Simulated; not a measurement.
# VWC2: the effect of Hubbard term

The system is VWC2.

```
W V C
1.0
     1.51704    0.87586    4.93389
    -1.51704    0.87586    4.93389
     0.00000   -1.75173    4.93389
W V C
1 1 2
Cartesian
  0.0000 0.0000 0.0000
  0.0000 0.0000 7.4008
  0.0000 0.0000 3.6485
  0.0000 0.0000 11.1532
```

The cell comes from a database or a generator and needn't be the stable form of this composition.

Alike in all runs:

```yaml
Program: an electronic-structure code
Task: projected density of states
Functional: PBE
Potentials_or_basis: built-in PAW
Cutoff: "420 eV (not typed: the program's choice for these potentials)"
k_mesh: 10 × 10 × 10
Occupations: fermi-dirac, width 0.05 eV
Spin: collinear spin, ferromagnetic start
Starting_moments: "[0.0, 2.0, 0.0, 0.0] μB"
Hubbard_projectors: ortho-atomic (the default)
Double_counting: fll (the default)
```

| Hubbard term | pressure (GPa) | moment (μB) | largest force (eV/Å) |
| --- | --- | --- | --- |
| none | -2.0 | 0.00 | 0.09 |
| V d U = 1 eV, W d U = 1 eV | -1.6 | 0.00 | 0.09 |
| V d U = 2 eV, W d U = 2 eV | 1.4 | 0.74 | 0.23 |
| V d U = 4 eV, W d U = 4 eV | 12.0 | 1.04 | 1.19 |
| V d U = 6 eV, W d U = 6 eV | ? | ? | ? |

What does the run with Hubbard term V d U = 6 eV, W d U = 6 eV give?

Pressure 22.8 GPa; moment 0.94 μB; largest force 1.82 eV/Å.

Worked out: A parabola through the other rows of the pressure, of slope 11 GPa per eV there, extrapolates to 30.3 GPa, against the run's 22.8. The moment follows no smooth curve through the other rows. A parabola through the other rows of the largest force, of slope 1.07 eV/Å per eV there, extrapolates to 2.93 eV/Å, against the run's 1.82.

Caveats: the density of states is complete only up to the lowest level of the last band computed; the magnetic or orbital state may not be the lowest (some runs); the U is typed as a test and isn't derived for this compound (some runs); the starting moments weren't kept (some runs); forces of over 1 eV/Å show positions far from the minimum, so gaps and moduli don't describe the material at rest (some runs).

Time and hardware: 5 timed runs behind this (inputs of 4 atoms) took 21 s to 3.3 min of wall time each (median 2.3 min), on 2 threads of Arm Neoverse V2. Launch command: `dft run input.yaml --threads 2 --pin off --max-ram 5632MiB --backend cpu --events-out ev --progress --plain --runs-dir out`. The hosts were shared, and the program was a development build.
